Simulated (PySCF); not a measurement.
# CBrF₃: core binding energies at several levels of theory

Aim: compute the core binding energies of CBrF₃ (`FC(F)(F)Br`) at several levels, and see how far they spread and what each costs.

Computed with PySCF 2.14.0, with density-fitted response routines of our own, on a single molecule in the gas phase. Atoms are numbered from 0 throughout.

**Measured values to compare with.**

From Wang, Chong, Molecules 2025, 30, 2887 (The role of exchange energy in modeling core-electron binding energies of strongly polar bonds), for the gas: C1s binding energy of C1 299.74 eV.

How close the calculation comes is told below.

**1. The molecule as given**

5 atoms, charge 0, multiplicity 1; geometry from: GFN2-xTB. The atoms were then displaced at random by about 0.01 Å, so the start is not that level's minimum.

Bonds of the start (Å): F0–C1 1.31, C1–F2 1.32, C1–F3 1.31, C1–Br4 1.94.

**2. Relaxing the molecule at PBE0-D3(BJ)/def2-SVP**

What the job is given:

```
{"job": {"xc": "PBE0", "basis": "def2-SVP", "d3": "d3bj", "grid": 1, "shake": 0.01, "kind": "geom"}, "charge": 0, "multiplicity": 1}
F     -0.561530    -0.633340    -1.070470
C     -0.120240     0.000580    -0.006800
F     -0.621190    -0.584860     1.062310
F     -0.483790     1.262970    -0.026490
Br     1.820320    -0.079320     0.003560
```

Launch:

```bash
$ OMP_NUM_THREADS=1 python probes_run.py task.json out
```

One launch serves the whole session: the jobs run in the order shown.

Log:

```text
step   0  E = -2910.59875312  max force = 0.010339
step   1  E = -2910.59914022  max force = 0.003697
step   2  E = -2910.59920332  max force = 0.001086
step   3  E = -2910.59921016  max force = 0.000270
optimisation converged
```

Wall time 13 s (1 thread of Intel Xeon Platinum 8259CL at 2.50GHz, shared host); peak memory 0.37 GiB.

The steps of the relaxation:

```csv
step,energy from step 0 (eV),largest force component (eV/Å)
0,0.0000,0.5317
1,-0.0105,0.1901
2,-0.0123,0.0558
3,-0.0124,0.0139
```

Close pairs (by a distance rule), those that changed most:

```csv
bond,before (Å),after (Å),change (Å)
C1–Br4,1.942,1.932,-0.011
C1–F3,1.314,1.317,+0.004
F0–C1,1.315,1.318,+0.003
C1–F2,1.318,1.318,-0.000
```

The end geometry stands in the next job.

```csv
at the end point,value
point group (found at 0.08 Å tolerance),C3v
"rotational constants (GHz, main isotopes)","5.784, 2.097, 2.096"
dipole moment (D),0.29
```

**3. Core-electron binding energies: SCAN, X2C**

What the job is given:

```
{"job": {"kind": "xps"}, "charge": 0, "multiplicity": 1}
F     -0.567389    -0.617447    -1.080824
C     -0.109179    -0.001796    -0.009636
F     -0.600859    -0.588925     1.062569
F     -0.509596     1.253096    -0.031945
Br     1.820592    -0.078899     0.021946
```

Method: delta-SCF UKS SCAN, pcX-2 on the ionised atom, pcseg-1 elsewhere, spin-free X2C.

Log:

```text
ground state, core basis on atom 0 (F), 114 functions
  cycle   1  E = -2936.32364970  |g| = 8.90e-01
  cycle   2  E = -2936.00559481  |g| = 1.66e+00
  cycle   3  E = -2936.45821626  |g| = 4.97e-02
  cycle   4  E = -2936.45838193  |g| = 4.51e-02
  cycle   5  E = -2936.45884787  |g| = 9.86e-03
  cycle   6  E = -2936.45886134  |g| = 3.11e-03
  cycle   7  E = -2936.45885843  |g| = 1.78e-03
  cycle   8  E = -2936.45886392  |g| = 1.61e-04
  E(ground) = -2936.59632017 Eh
hole in F 1s of atom 0
  cycle   1  E = -2910.03263888  |g| = 2.58e+00
  cycle   2  E = -2909.55371228  |g| = 2.35e+00
  cycle   3  E = -2910.67664495  |g| = 7.12e-01
  cycle   4  E = -2910.81281542  |g| = 4.93e-01
  cycle   5  E = -2910.91380520  |g| = 4.76e-02
  cycle   6  E = -2910.91426749  |g| = 2.74e-02
  cycle   7  E = -2910.91455936  |g| = 9.83e-03
  cycle   8  E = -2910.91460305  |g| = 1.48e-03
  cycle   9  E = -2910.91460500  |g| = 2.87e-04
  E(ion) = -2911.05766724 Eh   <S^2> = 0.7572   hole on atom = 1.000   binding energy = 694.942 eV
ground state, core basis on atom 1 (C), 114 functions
  cycle   1  E = -2936.42984397  |g| = 1.15e-01
  cycle   2  E = -2936.42669645  |g| = 1.73e-01
  cycle   3  E = -2936.43135333  |g| = 1.68e-02
  cycle   4  E = -2936.43138542  |g| = 6.93e-03
  cycle   5  E = -2936.43139949  |g| = 8.14e-04
  cycle   6  E = -2936.43139827  |g| = 1.24e-04
  E(ground) = -2936.56551136 Eh
hole in C 1s of atom 1
  cycle   1  E = -2924.87303073  |g| = 1.50e+00
  cycle   2  E = -2919.49653641  |g| = 3.52e+00
  cycle   3  E = -2924.98529512  |g| = 8.59e-01
  cycle   4  E = -2925.28904494  |g| = 5.72e-01
  cycle   5  E = -2925.40574836  |g| = 1.40e-01
  cycle   6  E = -2925.41364633  |g| = 2.33e-02
  cycle   7  E = -2925.41378054  |g| = 1.16e-02
  cycle   8  E = -2925.41383729  |g| = 7.10e-03
  cycle   9  E = -2925.41385052  |g| = 2.22e-03
  cycle  10  E = -2925.41385710  |g| = 1.03e-03
  cycle  11  E = -2925.41385637  |g| = 2.26e-04
  E(ion) = -2925.54800055 Eh   <S^2> = 0.7755   hole on atom = 1.000   binding energy = 299.802 eV
```

It took 5.8 s on 1 thread of Intel Xeon Platinum 8259CL at 2.50GHz, shared host; peak memory 0.37 GiB.

The holes in one table. −ε is the ground-state orbital energy:

```csv
hole,stands for,environment,ΔSCF (eV),−ε (eV),⟨S²⟩,measured (eV)
F1s on F0,"F0, F2, F3",fluorine of a CF3 group,694.94,668.7,0.757,–
C1s on C1,C1,CF3 carbon,299.80,282.1,0.775,299.74
```

Measured: gas; Wang, Chong, Molecules 2025, 30, 2887 (The role of exchange energy in modeling core-electron binding energies of strongly polar bonds).

Each hole run stands for the others of its class of like atoms.

**4. X-ray photoelectron lines: r2SCAN, X2C**

Settings changed since step 3:

```diff
@@ -1,2 +1,2 @@
-{"job": {"kind": "xps"}, "charge": 0, "multiplicity": 1}
+{"job": {"kind": "xps", "xc": "r2SCAN"}, "charge": 0, "multiplicity": 1}
 F     -0.567389    -0.617447    -1.080824
```

Method: delta-SCF UKS r2SCAN, pcX-2 on the ionised atom, pcseg-1 elsewhere, spin-free X2C.

Log:

```text
ground state, core basis on atom 0 (F), 114 functions
  cycle   1  E = -2936.26817169  |g| = 8.72e-01
  cycle   2  E = -2935.94350721  |g| = 1.64e+00
  cycle   3  E = -2936.40296684  |g| = 5.34e-02
  cycle   4  E = -2936.40311223  |g| = 4.80e-02
  cycle   5  E = -2936.40371171  |g| = 8.93e-03
  cycle   6  E = -2936.40372791  |g| = 1.08e-03
  cycle   7  E = -2936.40372443  |g| = 6.14e-04
  cycle   8  E = -2936.40372658  |g| = 1.61e-04
  E(ground) = -2936.39235246 Eh
hole in F 1s of atom 0
  cycle   1  E = -2909.98011248  |g| = 2.58e+00
  cycle   2  E = -2909.42281793  |g| = 2.39e+00
  cycle   3  E = -2910.60978013  |g| = 7.30e-01
  cycle   4  E = -2910.75268156  |g| = 5.17e-01
  cycle   5  E = -2910.86803325  |g| = 4.67e-02
  cycle   6  E = -2910.86853257  |g| = 2.57e-02
  cycle   7  E = -2910.86877477  |g| = 9.10e-03
  cycle   8  E = -2910.86881088  |g| = 9.65e-04
  cycle   9  E = -2910.86881385  |g| = 2.13e-04
  E(ion) = -2910.85732094 Eh   <S^2> = 0.7566   hole on atom = 1.000   binding energy = 694.844 eV
ground state, core basis on atom 1 (C), 114 functions
  cycle   1  E = -2936.36681075  |g| = 1.27e-01
  cycle   2  E = -2936.36286204  |g| = 1.90e-01
  cycle   3  E = -2936.36876197  |g| = 1.54e-02
  cycle   4  E = -2936.36879112  |g| = 7.33e-03
  cycle   5  E = -2936.36880387  |g| = 5.43e-04
  cycle   6  E = -2936.36880713  |g| = 1.43e-04
  E(ground) = -2936.35801427 Eh
hole in C 1s of atom 1
  cycle   1  E = -2924.81812232  |g| = 1.51e+00
  cycle   2  E = -2919.52535676  |g| = 3.51e+00
  cycle   3  E = -2924.93168389  |g| = 8.52e-01
  cycle   4  E = -2925.22858361  |g| = 5.58e-01
  cycle   5  E = -2925.34702209  |g| = 1.39e-01
  cycle   6  E = -2925.35500713  |g| = 2.26e-02
  cycle   7  E = -2925.35515168  |g| = 7.41e-03
  cycle   8  E = -2925.35518657  |g| = 2.76e-03
  cycle   9  E = -2925.35519079  |g| = 1.11e-03
  cycle  10  E = -2925.35519355  |g| = 1.19e-03
  cycle  11  E = -2925.35519283  |g| = 2.00e-04
  E(ion) = -2925.34457341 Eh   <S^2> = 0.7731   hole on atom = 1.000   binding energy = 299.691 eV
```

Wall time 5.8 s (1 thread of Intel Xeon Platinum 8259CL at 2.50GHz, shared host); peak memory 0.37 GiB.

Binding energies by hole, beside the orbital energy of the ground state; the difference holds orbital relaxation and, for a density functional, its self-interaction error:

```csv
hole,stands for,environment,ΔSCF (eV),−ε (eV),⟨S²⟩,measured (eV)
F1s on F0,"F0, F2, F3",fluorine of a CF3 group,694.84,668.8,0.757,–
C1s on C1,C1,CF3 carbon,299.69,281.8,0.773,299.74
```

Measured: gas; Wang, Chong, Molecules 2025, 30, 2887 (The role of exchange energy in modeling core-electron binding energies of strongly polar bonds).

Each hole run stands for the others of its class of like atoms.

**5. Core holes by ΔSCF: B3LYP, X2C**

Settings changed since step 4:

```diff
@@ -1,2 +1,2 @@
-{"job": {"kind": "xps", "xc": "r2SCAN"}, "charge": 0, "multiplicity": 1}
+{"job": {"kind": "xps", "xc": "B3LYP"}, "charge": 0, "multiplicity": 1}
 F     -0.567389    -0.617447    -1.080824
```

With the program's defaults for keys left out, this is: delta-SCF UKS B3LYP, pcX-2 on the ionised atom, pcseg-1 elsewhere, spin-free X2C.

Log:

```text
ground state, core basis on atom 0 (F), 114 functions
  cycle   1  E = -2936.41903463  |g| = 9.47e-01
  cycle   2  E = -2936.12264206  |g| = 1.64e+00
  cycle   3  E = -2936.58412519  |g| = 3.52e-02
  cycle   4  E = -2936.58419320  |g| = 2.92e-02
  cycle   5  E = -2936.58441218  |g| = 6.65e-03
  cycle   6  E = -2936.58442198  |g| = 9.02e-04
  cycle   7  E = -2936.58442248  |g| = 4.60e-04
  E(ground) = -2936.58786368 Eh
hole in F 1s of atom 0
  cycle   1  E = -2910.16985971  |g| = 2.60e+00
  cycle   2  E = -2909.93759541  |g| = 2.25e+00
  cycle   3  E = -2910.93634540  |g| = 5.46e-01
  cycle   4  E = -2910.99041562  |g| = 4.12e-01
  cycle   5  E = -2911.05839209  |g| = 2.78e-02
  cycle   6  E = -2911.05858885  |g| = 1.39e-02
  cycle   7  E = -2911.05866719  |g| = 4.31e-03
  cycle   8  E = -2911.05867639  |g| = 4.78e-04
  E(ion) = -2911.06220465 Eh   <S^2> = 0.7549   hole on atom = 1.000   binding energy = 694.589 eV
ground state, core basis on atom 1 (C), 114 functions
  cycle   1  E = -2936.54832874  |g| = 9.45e-02
  cycle   2  E = -2936.54666024  |g| = 1.33e-01
  cycle   3  E = -2936.54949670  |g| = 8.08e-03
  cycle   4  E = -2936.54950806  |g| = 3.01e-03
  cycle   5  E = -2936.54951186  |g| = 3.86e-04
  E(ground) = -2936.55309604 Eh
hole in C 1s of atom 1
  cycle   1  E = -2924.99361246  |g| = 1.51e+00
  cycle   2  E = -2921.51038904  |g| = 3.22e+00
  cycle   3  E = -2925.36490362  |g| = 5.34e-01
  cycle   4  E = -2925.45367717  |g| = 4.22e-01
  cycle   5  E = -2925.52793995  |g| = 9.76e-02
  cycle   6  E = -2925.53145099  |g| = 1.60e-02
  cycle   7  E = -2925.53155477  |g| = 4.43e-03
  cycle   8  E = -2925.53156922  |g| = 1.55e-03
  cycle   9  E = -2925.53157020  |g| = 6.80e-04
  cycle  10  E = -2925.53156948  |g| = 3.95e-04
  E(ion) = -2925.53522869 Eh   <S^2> = 0.7651   hole on atom = 1.000   binding energy = 299.811 eV
```

It took 8.5 s on 1 thread of Intel Xeon Platinum 8259CL at 2.50GHz, shared host; peak memory 0.43 GiB.

The holes in one table. −ε is the ground-state orbital energy:

```csv
hole,stands for,environment,ΔSCF (eV),−ε (eV),⟨S²⟩,measured (eV)
F1s on F0,"F0, F2, F3",fluorine of a CF3 group,694.59,674.1,0.755,–
C1s on C1,C1,CF3 carbon,299.81,285.6,0.765,299.74
```

Measured: gas; Wang, Chong, Molecules 2025, 30, 2887 (The role of exchange energy in modeling core-electron binding energies of strongly polar bonds).

Each hole run stands for the others of its class of like atoms.

**6. X-ray photoelectron lines: PBE0, X2C**

Settings changed since step 5:

```diff
@@ -1,2 +1,2 @@
-{"job": {"kind": "xps", "xc": "B3LYP"}, "charge": 0, "multiplicity": 1}
+{"job": {"kind": "xps", "xc": "PBE0"}, "charge": 0, "multiplicity": 1}
 F     -0.567389    -0.617447    -1.080824
```

With the program's defaults for keys left out, this is: delta-SCF UKS PBE0, pcX-2 on the ionised atom, pcseg-1 elsewhere, spin-free X2C.

Log:

```text
ground state, core basis on atom 0 (F), 114 functions
  cycle   1  E = -2935.77174891  |g| = 9.11e-01
  cycle   2  E = -2935.54976252  |g| = 1.48e+00
  cycle   3  E = -2935.92896324  |g| = 2.66e-02
  cycle   4  E = -2935.92905488  |g| = 1.75e-02
  cycle   5  E = -2935.92914014  |g| = 5.55e-03
  cycle   6  E = -2935.92914497  |g| = 7.26e-04
  cycle   7  E = -2935.92914480  |g| = 3.56e-04
  E(ground) = -2935.93176704 Eh
hole in F 1s of atom 0
  cycle   1  E = -2909.53118067  |g| = 2.59e+00
  cycle   2  E = -2909.45376583  |g| = 2.11e+00
  cycle   3  E = -2910.33580161  |g| = 4.75e-01
  cycle   4  E = -2910.37549356  |g| = 3.49e-01
  cycle   5  E = -2910.42297932  |g| = 2.24e-02
  cycle   6  E = -2910.42312645  |g| = 9.32e-03
  cycle   7  E = -2910.42316352  |g| = 3.19e-03
  cycle   8  E = -2910.42316875  |g| = 4.62e-04
  E(ion) = -2910.42585499 Eh   <S^2> = 0.7556   hole on atom = 1.000   binding energy = 694.051 eV
ground state, core basis on atom 1 (C), 114 functions
  cycle   1  E = -2935.89429579  |g| = 1.11e-01
  cycle   2  E = -2935.89272389  |g| = 1.37e-01
  cycle   3  E = -2935.89569852  |g| = 1.27e-02
  cycle   4  E = -2935.89572749  |g| = 2.97e-03
  cycle   5  E = -2935.89573103  |g| = 2.85e-04
  E(ground) = -2935.89848592 Eh
hole in C 1s of atom 1
  cycle   1  E = -2924.35985873  |g| = 1.51e+00
  cycle   2  E = -2922.09677268  |g| = 2.76e+00
  cycle   3  E = -2924.79231286  |g| = 4.20e-01
  cycle   4  E = -2924.85829306  |g| = 2.74e-01
  cycle   5  E = -2924.89406145  |g| = 7.91e-02
  cycle   6  E = -2924.89601719  |g| = 1.23e-02
  cycle   7  E = -2924.89609334  |g| = 3.95e-03
  cycle   8  E = -2924.89610794  |g| = 1.51e-03
  cycle   9  E = -2924.89611253  |g| = 6.60e-04
  cycle  10  E = -2924.89611189  |g| = 2.58e-04
  E(ion) = -2924.89892591 Eh   <S^2> = 0.7710   hole on atom = 1.000   binding energy = 299.313 eV
```

It took 8 s on 1 thread of Intel Xeon Platinum 8259CL at 2.50GHz, shared host; peak memory 0.43 GiB.

The holes in one table. −ε is the ground-state orbital energy:

```csv
hole,stands for,environment,ΔSCF (eV),−ε (eV),⟨S²⟩,measured (eV)
F1s on F0,"F0, F2, F3",fluorine of a CF3 group,694.05,676.5,0.756,–
C1s on C1,C1,CF3 carbon,299.31,287.0,0.771,299.74
```

Measured: gas; Wang, Chong, Molecules 2025, 30, 2887 (The role of exchange energy in modeling core-electron binding energies of strongly polar bonds).

Each hole run stands for the others of its class of like atoms.

[end of part 1 of 3]
